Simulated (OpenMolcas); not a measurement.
# Ag³⁺ among point charges: CASSCF and CASPT2 levels and susceptibility

How does a field of 6 point charges split the states of Ag³⁺, and what χT follows?

Program: OpenMolcas 26.06. Level of theory: state-averaged CASSCF and CASPT2, spin-orbit coupling by RASSI with atomic mean-field integrals. These are calculated values, not measurements, unless marked.

## (1) Starting point

| Quantity | Value |
| --- | --- |
| Species | Ag³⁺ (silver, Z = 47, 44 electrons) |
| Basis | ANO-RCC-VDZP [6s5p3d1f], 43 functions |
| Scalar Hamiltonian | DKH2, point nucleus |
| Inactive shells | 1s 2s 2p 3s 3p 3d 4s 4p |
| Active space | 8 electrons in 5 orbitals (4d) |
| Some configurations of this space | 4d⁸ |
| Orbitals | optimised for each spin and parity, averaged over all roots |

Outer shells as boxes (Hund's rule):

4d8
```
4d [↑↓][↑↓][↑↓][↑ ][↑ ]
```

The ion sits among 6 point charges of -0.8 e arranged as a tetragonal octahedron (D4h), 2.07 Å from the ion, with the axial distance 1.946 Å.

The work runs as a chain of OpenMolcas steps in one folder; each step below is one input file. Labels, J, g values, rates, χT and fits are worked out afterwards by a script from the matrices that RASSI stores. The input lists half of the charges; inversion (Group=XYZ) makes the rest.

## (2) One- and two-electron integrals

The input, a.inp:

```
&GATEWAY
Coord
1

Ag 0.0 0.0 0.0
Basis=ANO-RCC-VDZP
Group=XYZ
NoMove
AngMom=0.0 0.0 0.0
AMFI
XField
3 Angstrom 0
2.070000 0.000000 0.000000 -0.800000
0.000000 2.070000 0.000000 -0.800000
0.000000 0.000000 1.945800 -0.800000
&SEWARD
```

On the command line:

```sh
$ OMP_NUM_THREADS=1 MOLCAS_MEM=1689 MOLCAS_PROJECT=a pymolcas a.inp > a.log
```

Standard output:

```text
Basis set label: AG.ANO-RCC...6S5P3D1F.

      Electronic valence basis set:
      ------------------
      Associated Effective Charge  47.000000 au
      Associated Actual Charge     47.000000 au
      Nuclear Model: Point charge

      Shell  nPrim  nBasis  Cartesian Spherical Contaminant
         s      21       6        X
         p      18       5        X
         d      13       3                 X
         f       6       1                 X
                  Relativistic Douglas-Kroll-Hess integrals:
                    - DKH order of Hamiltonian: 2
                    - DKH order of Properties : 0
                  Atomic mean-field integrals
```

## (3) Reference wave functions, triplets of even parity, 10 roots

The input, a.inp:

```
&RASSCF
FileOrb=start.orb
Symmetry=1
Spin=3
nActEl=8 0 0
Inactive=9 9
Ras2=5 0
CIRoot=10 10 1
SDav=10
CIMx=300
Iter=120 100
PrWF=0.3
OrbListing=Nothing
MaxOrb=0
>>> COPY $Project.JobIph JOB001
```

On the command line:

```sh
$ OMP_NUM_THREADS=1 MOLCAS_MEM=1689 MOLCAS_PROJECT=a pymolcas a.inp > a.log
```

start.orb holds the contracted functions of the basis, ordered by shell, or the orbitals of the step before.

Standard output:

```text
Wave function specifications:
      -----------------------------

      Number of closed shell electrons          36
      Number of electrons in active shells       8
      Max number of holes in RAS1 space          0
      Max nr of electrons in RAS3 space          0
      Number of inactive orbitals               18
      Number of active orbitals                  5
      Number of secondary orbitals              20
      Spin quantum number                      1.0
      State symmetry                             1
Orbital specifications:
      -----------------------

      Symmetry species                           1   2
                                                ag  au
      Frozen orbitals                            0   0
      Inactive orbitals                          9   9
      Active orbitals                            5   0
      RAS1 orbitals                              0   0
      RAS2 orbitals                              5   0
      RAS3 orbitals                              0   0
      Secondary orbitals                         7  13
      Deleted orbitals                           0   0
      Number of basis functions                 21  22
      Number of CSFs                            10
      Number of root(s) required                10
      Iter CI   SX   CI       RASSCF       Energy    max ROT     max BLB   max BLB  Level Ln srch  Step   QN
          iter iter root      energy       change     param      element    value   shift minimum  type update
 Nr of preliminary CI iterations:   1
      Total energies have been shifted. Add                -5000.00 au
        1   1    6    0  -313.14023356    0.00E+00   1.28E-01*  12  19 1  5.05E-01*  0.00   0.00    SX    NO
        2   1    6    0  -313.36507297   -2.25E-01*  4.47E-02    7  13 2  2.07E-01*  0.00   0.00    SX    NO
        3   1    5    0  -313.38911404   -2.40E-02*  2.53E-02   12  19 1  8.52E-02*  0.00   0.00    SX    NO
        4   1    5    0  -313.39555528   -6.44E-03*  1.37E-02    7  13 2  4.74E-02*  0.00   0.00    SX    NO
        5   1    5    0  -313.39739357   -1.84E-03*  4.77E-03    9  15 2 -2.55E-02*  0.00   0.64    QN   YES
        6   1    4    0  -313.39820250   -8.09E-04*  1.38E-04   12  19 1  6.74E-04*  0.00   1.03    QN   YES
        7   1    3    0  -313.39820302   -5.23E-07* -1.36E-05   12  15 1  1.73E-05   0.00   1.00    QN   YES
        8   1    3    0  -313.39820302   -6.90E-10  -5.69E-06   12  15 1  5.28E-06   0.00   1.34    QN   YES
      Convergence after  8 iterations
        9   1    3    0  -313.39820302   -5.18E-11  -5.69E-06    9  15 2 -4.70E-07   0.00   1.34    QN   YES
      Natural orbitals and occupation numbers for root  1
      sym 1:   2.000000   2.000000   1.000000   2.000000   1.000000
      Natural orbitals and occupation numbers for root  2
      sym 1:   1.000000   2.000000   1.000000   2.000000   2.000000
      Natural orbitals and occupation numbers for root  3
      sym 1:   2.000000   1.763609   1.236391   1.236391   1.763609
::    RASSCF root number  1 Total energy:  -5313.43385882
::    RASSCF root number  2 Total energy:  -5313.42271159
::    RASSCF root number  3 Total energy:  -5313.42140008
::    RASSCF root number  4 Total energy:  -5313.42140008
::    RASSCF root number  5 Total energy:  -5313.41249115
::    RASSCF root number  6 Total energy:  -5313.41186506
::    RASSCF root number  7 Total energy:  -5313.41186506
::    RASSCF root number  8 Total energy:  -5313.35052000
::    RASSCF root number  9 Total energy:  -5313.35052000
::    RASSCF root number 10 Total energy:  -5313.34539843
```

## (4) Reference wave functions, singlets of even parity, 15 roots

The input, a.inp:

```
&RASSCF
FileOrb=start.orb
Symmetry=1
Spin=1
nActEl=8 0 0
Inactive=9 9
Ras2=5 0
CIRoot=15 15 1
SDav=15
CIMx=300
Iter=120 100
PrWF=0.3
OrbListing=Nothing
MaxOrb=0
>>> COPY $Project.JobIph JOB002
```

On the command line:

```sh
$ OMP_NUM_THREADS=1 MOLCAS_MEM=1689 MOLCAS_PROJECT=a pymolcas a.inp > a.log
```

Standard output:

```text
Wave function specifications:
      -----------------------------

      Number of closed shell electrons          36
      Number of electrons in active shells       8
      Max number of holes in RAS1 space          0
      Max nr of electrons in RAS3 space          0
      Number of inactive orbitals               18
      Number of active orbitals                  5
      Number of secondary orbitals              20
      Spin quantum number                      0.0
      State symmetry                             1
Orbital specifications:
      -----------------------

      Symmetry species                           1   2
                                                ag  au
      Frozen orbitals                            0   0
      Inactive orbitals                          9   9
      Active orbitals                            5   0
      RAS1 orbitals                              0   0
      RAS2 orbitals                              5   0
      RAS3 orbitals                              0   0
      Secondary orbitals                         7  13
      Deleted orbitals                           0   0
      Number of basis functions                 21  22
      Number of CSFs                            15
      Number of root(s) required                15
      Iter CI   SX   CI       RASSCF       Energy    max ROT     max BLB   max BLB  Level Ln srch  Step   QN
          iter iter root      energy       change     param      element    value   shift minimum  type update
 Nr of preliminary CI iterations:   1
      Total energies have been shifted. Add                -5000.00 au
        1   1    4    0  -313.32759748    0.00E+00  -2.10E-03   13  20 1 -6.75E-03*  0.00   0.00    SX    NO
        2   1    5    0  -313.32765635   -5.89E-05*  8.18E-04    9  15 2 -3.98E-03*  0.00   0.00    SX    NO
        3   1    5    0  -313.32766565   -9.31E-06*  5.02E-04    7  14 2  1.67E-03*  0.00   0.00    SX    NO
        4   1    4    0  -313.32766837   -2.72E-06*  2.71E-04    9  15 2 -1.00E-03*  0.00   0.00    SX    NO
        5   1    4    0  -313.32766921   -8.35E-07*  9.75E-05    7  14 2  5.45E-04*  0.00   0.64    QN   YES
        6   1    2    0  -313.32766958   -3.71E-07*  2.57E-07    9  12 2  9.34E-07   0.00   1.00    QN   YES
        7   1    2    0  -313.32766958    1.55E-11  -8.03E-08    9  12 2  1.52E-07   0.00   0.03    QN   YES
      Convergence after  7 iterations
        8   1    2    0  -313.32766958   -9.09E-12  -8.03E-08   12  15 1  4.99E-08   0.00   0.03    QN   YES
      Natural orbitals and occupation numbers for root  1
      sym 1:   1.966346   1.966346   1.354886   1.763412   0.949011
      Natural orbitals and occupation numbers for root  2
      sym 1:   1.812360   2.000000   1.187640   1.812360   1.187640
      Natural orbitals and occupation numbers for root  3
      sym 1:   1.713390   1.286610   2.000000   1.713390   1.286610
::    RASSCF root number  1 Total energy:  -5313.36642075
::    RASSCF root number  2 Total energy:  -5313.36632053
::    RASSCF root number  3 Total energy:  -5313.35815615
::    RASSCF root number  4 Total energy:  -5313.35654216
::    RASSCF root number  5 Total energy:  -5313.35654216
::    RASSCF root number  6 Total energy:  -5313.33225225
::    RASSCF root number  7 Total energy:  -5313.33106026
::    RASSCF root number  8 Total energy:  -5313.33106026
::    RASSCF root number  9 Total energy:  -5313.32516009
::    RASSCF root number 10 Total energy:  -5313.32311403
::    RASSCF root number 11 Total energy:  -5313.32272992
::    RASSCF root number 12 Total energy:  -5313.32033014
::    RASSCF root number 13 Total energy:  -5313.31976199
::    RASSCF root number 14 Total energy:  -5313.31976199
::    RASSCF root number 15 Total energy:  -5313.18583103
```

## (5) RASSI: spin-orbit coupling between the states

The input, a.inp:

```
&RASSI
NrOfJobIphs=2 10 15
1 2 3 4 5 6 7 8 9 10
1 2 3 4 5 6 7 8 9 10 11 12 13 14 15
IphNames
JOB001
JOB002
EJob
SpinOrbit
DIPRint=1.0
SOCoupling=1000.0
Subsets=2
Property=9
'ANGMOM' 1 'ANGMOM' 2 'ANGMOM' 3 'MLTPL  1' 1 'MLTPL  1' 2 'MLTPL  1' 3
'AMFI' 1 'AMFI' 2 'AMFI' 3
SOProperty=3
'ANGMOM' 1 'ANGMOM' 2 'ANGMOM' 3
```

Standard output:

```text
SPIN-FREE ENERGIES:
  (Shifted by EMIN (a.u.) =      -5313.4338588183)

 SF State       Relative EMIN(au)   Rel lowest level(eV)    D:o, cm**(-1)      L_eff

     1             0.0000000000        0.0000000000              0.0000         3.0
     2             0.0111472320        0.3033316363           2446.5346         3.0
     3             0.0124587417        0.3390196338           2734.3778         3.0
     4             0.0124587417        0.3390196338           2734.3778         3.0
     5             0.0213676646        0.5814437740           4689.6603         3.0
     6             0.0219937629        0.5984807783           4827.0730         3.0
     7             0.0219937629        0.5984807783           4827.0730         3.0
    11             0.0674380661        1.8350832653          14800.9447         2.3
    12             0.0675382927        1.8378105686          14822.9419         2.2
    13             0.0757026713        2.0599746273          16614.8159         2.1
    14             0.0773166557        2.1038933819          16969.0445         2.1
    15             0.0773166557        2.1038933819          16969.0445         2.1
     8             0.0833388223        2.2677648835          18290.7573         1.0
     9             0.0833388223        2.2677648835          18290.7573         1.0
    10             0.0884603923        2.4071299031          19414.8120         1.0
    16             0.1016065662        2.7648555181          22300.0637         3.9
    17             0.1027985587        2.7972912859          22561.6758         4.0
    18             0.1027985587        2.7972912859          22561.6758         4.0
    19             0.1086987254        2.9578430019          23856.6127         3.9
    20             0.1107447924        3.0135193214          24305.6725         4.0
    21             0.1111288995        3.0239714083          24389.9743         4.0
    22             0.1135286815        3.0892728015          24916.6655         3.9
    23             0.1140968256        3.1047327921          25041.3587         4.0
    24             0.1140968256        3.1047327921          25041.3587         4.0
    25             0.2480277868        6.7491799062          54435.8071         0.1
     Dipole printing threshold changed to   1.00000000E+00
Eigenvalues of complex Hamiltonian:
   -----------------------------------
  (Shifted by EMIN (a.u.) =      -5313.4338588183)

 SO State       Relative EMIN(au)   Rel lowest level(eV)    D:o, cm**(-1)     J-value

     1            -0.0091298073        0.0000000000              0.0000         3.4
     2            -0.0090397364        0.0024509562             19.7683         2.9
     3            -0.0090397364        0.0024509562             19.7683         2.9
     4            -0.0008033808        0.2265736081           1827.4394         3.5
     5             0.0010212586        0.2762245754           2227.9014         3.2
     6             0.0013442687        0.2850141291           2298.7940         3.7
     7             0.0013442687        0.2850141291           2298.7940         3.7
     8             0.0041404081        0.3611009564           2912.4756         1.7
     9             0.0072229774        0.4449819411           3589.0214         2.7
    10             0.0155044441        0.6703321303           5406.5932         2.2
    11             0.0166041750        0.7002573341           5647.9563         2.4
    12             0.0166105123        0.7004297800           5649.3472         2.5
    13             0.0166105123        0.7004297800           5649.3472         2.5
    14             0.0203440348        0.8020241027           6468.7606         2.9
    15             0.0223167200        0.8557036021           6901.7150         1.9
    16             0.0223167200        0.8557036022           6901.7150         1.9
    17             0.0303124483        1.0732784517           8656.5745         2.0
    18             0.0303623604        1.0746366309           8667.5290         2.0
    19             0.0303623604        1.0746366310           8667.5290         2.0
    20             0.0311003622        1.0947186814           8829.5016         1.1
    21             0.0322355597        1.1256089801           9078.6487         1.4
    22             0.0656348917        2.0344511023          16408.9548         1.2
    23             0.0659773308        2.0437693453          16484.1115         1.0
    24             0.0660696009        2.0462801438          16504.3624         2.1
    25             0.0674066850        2.0826640556          16797.8184         1.8
    26             0.0674066850        2.0826640556          16797.8184         1.8
    27             0.0872010744        2.6212968304          21142.1848         1.3
    28             0.0877735121        2.6368736542          21267.8203         1.9
    29             0.0879087296        2.6405531085          21297.4971         1.0
    30             0.0901298493        2.7009928559          21784.9766         0.9
    31             0.0901298493        2.7009928559          21784.9766         0.9
    32             0.0918319317        2.7473088760          22158.5404         1.2
    33             0.0925748139        2.7675237303          22321.5842         1.2
    34             0.0948581223        2.8296557168          22822.7125         1.9
    35             0.0948581223        2.8296557168          22822.7125         1.9
    36             0.1032794777        3.0588124723          24670.9864         3.4
    37             0.1039303649        3.0765240161          24813.8396         3.7
    38             0.1039303649        3.0765240161          24813.8396         3.7
    39             0.1100228809        3.2423098207          26150.9923         3.3
    40             0.1115585208        3.2840967113          26488.0263         1.6
    41             0.1120449829        3.2973340197          26594.7924         3.5
Weights of the five most important spin-orbit-free states for each spin-orbit state.

 SO State  Total energy (au)           Spin-free states, spin, and weights
 -------------------------------------------------------------------------------------------------------
    1        -0.009130       1 1.0  0.6887    3 1.0  0.1502    4 1.0  0.1502   21 0.0  0.0051    6 1.0  0.0023
    2        -0.009040       1 1.0  0.6985    2 1.0  0.1504    4 1.0  0.0699    3 1.0  0.0466    7 1.0  0.0134
    3        -0.009040       1 1.0  0.6985    2 1.0  0.1504    3 1.0  0.0699    4 1.0  0.0466    6 1.0  0.0134
    4        -0.000803       2 1.0  0.5068    3 1.0  0.1623    4 1.0  0.1623    6 1.0  0.0798    7 1.0  0.0798
    5         0.001021       4 1.0  0.3469    3 1.0  0.3469    5 1.0  0.2410    7 1.0  0.0269    6 1.0  0.0269
    6         0.001344       4 1.0  0.3562    2 1.0  0.3128    5 1.0  0.1798    6 1.0  0.1017    7 1.0  0.0238
    7         0.001344       3 1.0  0.3562    2 1.0  0.3128    5 1.0  0.1798    7 1.0  0.1017    6 1.0  0.0238
    8         0.004140       7 1.0  0.2610    6 1.0  0.2610    4 1.0  0.2355    3 1.0  0.2355   20 0.0  0.0069
    9         0.007223       6 1.0  0.3860    7 1.0  0.3860    5 1.0  0.2176   16 0.0  0.0070   22 0.0  0.0020
   10         0.015504       3 1.0  0.2828    4 1.0  0.2828    1 1.0  0.2760    7 1.0  0.0699    6 1.0  0.0699
   11         0.016604       2 1.0  0.3696    4 1.0  0.3135    3 1.0  0.3135   12 0.0  0.0013    7 1.0  0.0009
   12         0.016611       2 1.0  0.3199    1 1.0  0.2640    5 1.0  0.1746    4 1.0  0.0848    3 1.0  0.0724
```

These steps: 4.4 s of run time, 1 thread of Arm Neoverse V2, shared host.

States without spin-orbit coupling:

| state | degeneracy | E (cm-1) | free-ion L (%) |
| --- | --- | --- | --- |
| 3B1 | 1 | 0 | F (100) |
| 3B2 | 1 | 2447 | F (100) |
| 3E | 2 | 2734 | F (100) |
| 3A2 | 1 | 4690 | F (100) |
| 3E | 2 | 4827 | F (99) |
| 1A1 | 1 | 14801 | D (89) |
| 1B1 | 1 | 14823 | D (93) |
| 1B2 | 1 | 16615 | D (98) |
| 1E | 2 | 16969 | D (96) |
| 3E | 2 | 18291 | P (99) |
| 3A2 | 1 | 19415 | P (100) |
| 1A1 | 1 | 22300 | G (95) |
| 1E | 2 | 22562 | G (99) |
| 1B1 | 1 | 23857 | G (93) |
| 1A2 | 1 | 24306 | G (100) |
| 1B2 | 1 | 24390 | G (98) |
| 1A1 | 1 | 24917 | G (93) |
| 1E | 2 | 25041 | G (97) |
| 1A1 | 1 | 54436 | S (99) |

With spin-orbit coupling:

```
E (cm-1)  Degeneracy  Label  2S+1               g
     0.0           1     B2     3                
    19.8           2      E     3  0.00 0.00 6.36
    1827           1     B1     3                
    2228           1     A1     3                
    2299           2      E     3  0.00 0.00 0.56
    2912           1     A2     3                
    3589           1     A1     3                
    5407           1     B2     3                
    5648           1     B1     3                
    5649           2      E     3  0.00 0.00 0.23
    6469           1     A2     3                
    6902           2      E     3  0.00 0.00 3.45
    8657           1     A1     3                
    8668           2      E     3  0.00 0.00 1.54
    8830           1     B1     3                
    9079           1     B2     3                
   16409           1     B1     3                
   16484           1     B2     3                
   16504           1     A1     1                
   16798           2      E     3  0.00 0.00 2.30
   21142           1     B1     3                
   21268           1     A1     3                
   21297           1     A2     3                
   21785           2      E     3  0.00 0.00 2.54
```

Principal g values are given for doublets only; a zero marks a field direction without first-order Zeeman splitting.

Powder χT (cm³ K/mol): 0.34 at 2 K, 0.86 at 5 K, 1.58 at 10 K, 2.18 at 20 K, 2.45 at 50 K, 2.53 at 100 K, 2.58 at 150 K, 2.62 at 200 K, 2.66 at 250 K, 2.71 at 300 K.

(Continued in part 2 of 2.)
